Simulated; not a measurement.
RbAu5: single point with PBE

RbAu5:

```xyz
6
Lattice="5.7600 0.0000 0.0000 -2.8800 4.9883 0.0000 0.0000 0.0000 4.4480" Properties=species:S:1:pos:R:3 pbc="T T T"
Au   -1.4223    2.4930    2.3139
Au    1.4250    2.5068    2.2421
Au    2.8674   -0.0362    2.2950
Au    2.7995    1.6946    0.0023
Au   -0.0101    3.3263   -0.0227
Rb    0.0299    0.0463   -0.0419
```

The cell isn't the ideal one: atoms moved at random, drawn with an rms of 0.05 Å.

```json
{
  "Program": "unnamed code",
  "Task": "single point",
  "Functional": "PBE",
  "Potentials or basis": "built-in PAW",
  "Cutoff": "420 eV (not typed: the program's choice for these potentials)",
  "k mesh": "6 × 6 × 6",
  "Occupations": "fermi-dirac, width 0.05 eV",
  "Spin": "no spin polarisation"
}
```

```
Pressure               : 6.5 GPa
Largest force          : 1.282 eV/Å
Band gap on the k mesh : none (metal or under the smearing width)
```

Forces on the atoms (eV/Å):
```
Au  -0.535 -0.282 -0.903
Au   0.182 -0.086 -0.420
Au   0.064  0.651 -0.787
Au   0.381 -0.103  0.697
Au   0.181 -0.002  1.269
Rb  -0.273 -0.178  0.144
```

Stress tensor (GPa, compression positive):
```
 5.68  0.07  0.14
 0.07  5.68 -0.09
 0.14 -0.09  8.00
```

Levels at points of the mesh, in eV from the Fermi level:
```
              k point  band 50  band 51  band 52  band 53  band 54  band 55
   (0.00, 0.00, 0.00)    -1.55    -1.17     0.85     0.97     1.17     2.05
  (0.00, 0.00, -0.50)    -1.85    -1.80    -0.28     0.95     1.07     1.91
  (0.00, -0.50, 0.00)    -2.88    -1.58     0.07     0.14     2.94     4.31
 (0.00, -0.50, -0.50)    -2.02    -1.87    -1.68    -0.64     1.92     2.06
  (-0.50, 0.00, 0.00)    -2.87    -1.57     0.07     0.14     2.93     4.33
 (-0.50, 0.00, -0.50)    -2.02    -1.86    -1.69    -0.63     1.90     2.08
 (-0.50, -0.50, 0.00)    -2.80    -1.63     0.11     0.16     3.05     4.33
(-0.50, -0.50, -0.50)    -1.99    -1.88    -1.67    -0.78     2.00     2.04
```

Run time: 33 s on 2 threads of Arm Neoverse V2 (shared host), peak memory 0.8 GiB.

Spin-orbit coupling is left out, which matters for the levels of Au.
